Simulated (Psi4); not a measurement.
**CAM-B3LYP/def2-TZVPPD (core potential) run of HI (hydrogen iodide)**

What is the vertical electron affinity of HI (hydrogen iodide) at CAM-B3LYP/def2-TZVPPD (core potential)? The job is set up through a Python script.

The calculation is run with Psi4 1.11.

1 further run of the same task is left out (it didn't finish).

**The experiment to reproduce.**

From NIST CCCBDB, for the gas: dipole moment 0.45 D.

The results are compared with them further down.

## (1) The structure to begin with

HI has 2 atoms, charge 0, and is taken as a singlet. SMILES: `I`. Geometry: relaxed at PBE0-D4/def2-TZVP.

Bond lengths: I1–H2 1.610 Å.

## (2) The energy at CAM-B3LYP/def2-TZVPPD (core potential)

Contents of calc.py:

```python
import psi4

psi4.set_memory(1600000000)
psi4.set_num_threads(1)
psi4.core.set_output_file('run.log', False)

mol = psi4.geometry("""
I     -1.29238370     0.46449468    -0.65422318
H      1.29238370    -0.46449468     0.65422318
units au
symmetry c1
no_reorient
no_com
""")

options = {'basis': 'def2-TZVPPD', 'puream': True, 'e_convergence': 1e-09, 'd_convergence': 1e-08, 'scf_type': 'pk', 'dft_radial_points': 99, 'dft_spherical_points': 590}
psi4.set_options(options)

result = psi4.energy('cam-b3lyp')
print('E =', round(result, 9))
for k, v in sorted(psi4.core.scalar_variables().items()):
    print(f'{k:45s} {v:18.10f}')
```

The run is started by

```sh
python calc.py
```

run.log (excerpt; [...] marks lines left out):

```text
[...]
    !!!  WARNING: ECP capability is in beta. Please check occupations closely.  !!!
[...]
  Running in c1 symmetry.
[...]
  Nuclear repulsion =    8.217251165212909
[...]
  Multiplicity = 1
[...]
  Nalpha       = 13
  Nbeta        = 13
[...]
    Number of basis functions: 76
[...]
   @RKS iter   1:  -297.93235153613364   -2.18433e+00   1.21482e-02 DIIS/ADIIS
[...]
   @RKS iter  11:  -298.31102287937489   -4.88853e-12   3.85361e-09 DIIS
[...]
    Orbital Energies [Eh]
    ---------------------
    Doubly Occupied:
       1A     -6.929076     2A     -4.955444     3A     -4.943764
       4A     -4.943764     5A     -2.003065     6A     -1.998252
       7A     -1.998252     8A     -1.988380     9A     -1.988380
      10A     -0.796977    11A     -0.471200    12A     -0.339527
      13A     -0.339527
[...]
  @RKS Final Energy:  -298.31102287937489
   => Energetics <=
    Nuclear Repulsion Energy =              8.2172511652129092
    One-Electron Energy =                -534.7357014939450437
    Two-Electron Energy =                 244.6265583120424481
    DFT Exchange-Correlation Energy =     -16.4191308626852255
    Empirical Dispersion Energy =           0.0000000000000000
    VV10 Nonlocal Energy =                  0.0000000000000000
    Total Energy =                       -298.3110228793748888
[...]
 Multipole Moments:
 ------------------------------------------------------------------------------------
     Multipole            Electronic (a.u.)      Nuclear  (a.u.)        Total (a.u.)
 ------------------------------------------------------------------------------------
 L = 1.  Multiply by 2.5417464519 to convert [e a0] to [Debye]
 Dipole X            :         31.1688799          -31.0172088            0.1516711
 Dipole Y            :        -11.2023843           11.1478723           -0.0545120
 Dipole Z            :         15.7781344          -15.7013563            0.0767781
 Magnitude           :                                                    0.1785233
[...]
```

On the terminal:

```text
E = -298.311022879
CURRENT ENERGY                                   -298.3110228794
CURRENT REFERENCE ENERGY                         -298.3110228794
DD SOLVATION ENERGY                                 0.0000000000
DFT FUNCTIONAL TOTAL ENERGY                      -298.3110228794
DFT TOTAL ENERGY                                 -298.3110228794
DFT VV10 ENERGY                                     0.0000000000
DFT XC ENERGY                                     -16.4191308627
GRID ELECTRONS ALPHA                               12.9999999991
GRID ELECTRONS BETA                                12.9999999991
GRID ELECTRONS TOTAL                               25.9999999982
NUCLEAR REPULSION ENERGY                            8.2172511652
ONE-ELECTRON ENERGY                              -534.7357014939
PCM POLARIZATION ENERGY                             0.0000000000
PE ENERGY                                           0.0000000000
SCF ITERATION ENERGY                             -298.3110228794
SCF ITERATIONS                                     11.0000000000
SCF TOTAL ENERGY                                 -298.3110228794
TWO-ELECTRON ENERGY                               244.6265583120
XC GRID RADIAL POINTS                              99.0000000000
XC GRID SPHERICAL POINTS                          590.0000000000
XC GRID TOTAL POINTS                           113180.0000000000
```

Wall time 4.5 s (1 thread of Intel Xeon 6975P-C (Granite Rapids), shared host); peak memory 0.53 GiB.

## (3) The doublet anion: energy and gradient at UCAM-B3LYP/def2-TZVPPD (core potential)

Contents of hi.py:

```python
import psi4

psi4.set_memory('1600 MB')
psi4.set_num_threads(1)
psi4.core.set_output_file('output.dat', False)

mol = psi4.geometry("""
-1 2
I     -1.29238370     0.46449468    -0.65422318
H      1.29238370    -0.46449468     0.65422318
units bohr
symmetry c1
no_reorient
no_com
""")

psi4.set_options({
    'basis': 'def2-TZVPPD',
    'reference': 'uks',
    'puream': True,
    'e_convergence': 1e-09,
    'd_convergence': 1e-08,
    'scf_type': 'pk',
    'dft_radial_points': 99,
    'dft_spherical_points': 590,
    'maxiter': 100,
})

e_tot, wfn = psi4.gradient("cam-b3lyp", molecule=mol, return_wfn=True)
psi4.oeprop(wfn, "DIPOLE", "QUADRUPOLE", "LOWDIN_CHARGES", title="CAM-B3LYP")
print('gradient / Eh bohr^-1')
print(e_tot.np.round(6))
print(f'energy = {wfn.energy():.10f} Eh')
```

The run is started by

```sh
python hi.py
```

output.dat (excerpt; [...] marks lines left out):

```text
[...]
    !!!  WARNING: ECP capability is in beta. Please check occupations closely.  !!!
[...]
  Running in c1 symmetry.
[...]
  Nuclear repulsion =    8.217251165212909
[...]
  Multiplicity = 2
[...]
  Nalpha       = 14
  Nbeta        = 13
[...]
    Number of basis functions: 76
[...]
   @UKS iter   1:  -297.69910512045078   -1.95109e+00   1.38862e-02 DIIS/ADIIS
[...]
   @UKS iter  18:  -298.28136993986504   -6.70752e-12   6.02792e-09 DIIS
[...]
   @S^2 Observed:                7.536928743E-01
[...]
  @UKS Final Energy:  -298.28136993986504
   => Energetics <=
    Nuclear Repulsion Energy =              8.2172511652129092
    One-Electron Energy =                -540.3976233525515909
    Two-Electron Energy =                 250.4175954595852716
    DFT Exchange-Correlation Energy =     -16.5185932121116608
    Empirical Dispersion Energy =           0.0000000000000000
    VV10 Nonlocal Energy =                  0.0000000000000000
    Total Energy =                       -298.2813699398650442
[...]
  -Total Gradient:
     Atom            X                  Y                   Z
    ------   -----------------  -----------------  -----------------
       1        0.060434573406    -0.021720710367     0.030592831564
       2       -0.060436475724     0.021721393983    -0.030593794534
[...]
 Multipole Moments:
 ------------------------------------------------------------------------------------
     Multipole            Electronic (a.u.)      Nuclear  (a.u.)        Total (a.u.)
 ------------------------------------------------------------------------------------
 L = 1.  Multiply by 2.5417464519 to convert [e a0] to [Debye]
 Dipole X            :         32.0948497          -31.0172088            1.0776409
 Dipole Y            :        -11.5352176           11.1478723           -0.3873453
 Dipole Z            :         16.2468770          -15.7013563            0.5455207
 Magnitude           :                                                    1.2684396
 L = 2.  Multiply by 1.3450342976 to convert [e a0^2] to [Debye ang]
 Quadrupole XX       :        -77.5039526           43.4266463          -34.0773063
 Quadrupole XY       :         18.2977773          -15.6079392            2.6898381
[...]
```

Standard output:

```text
gradient / Eh bohr^-1
[[ 0.060435 -0.021721  0.030593]
 [-0.060436  0.021721 -0.030594]]
energy = -298.2813699399 Eh
```

Run time: 12 s. Hardware: 1 thread of Intel Xeon 6975P-C (Granite Rapids), shared host; peak memory 0.53 GiB.

## (4) Results

Level: CAM-B3LYP/def2-TZVPPD (core potential).

| quantity | value |
| --- | --- |
| singlet HI: total energy | -298.31102 Eh |
| singlet HI: dipole moment | 0.45 D |
| singlet HI: HOMO energy | -9.24 eV |
| singlet HI: LUMO energy | -0.02 eV |
| singlet HI: HOMO–LUMO gap | 9.22 eV |
| doublet anion: total energy | -298.28137 Eh |
| doublet anion: HOMO energy (highest over α and β) | 1.61 eV |
| doublet anion: LUMO energy (lowest over α and β) | 4.06 eV |
| doublet anion: ⟨S²⟩ | 0.754 |
| doublet anion: largest force on an atom | 3.658 eV/Å |
| vertical electron affinity (to the doublet anion) | -0.807 eV |

**Reading.** The anion lies 0.81 eV (18.6 kcal/mol) above the neutral: the electron isn't bound at this level, and such a value depends on the basis. At CAM-B3LYP/def2-TZVPPD: The measured dipole moment is 0.45 D (NIST CCCBDB); the computed value is within 0.01 D. The HOMO (doublet anion) lies at positive energy, 1.61 eV; only total energies tell whether the electron is bound.
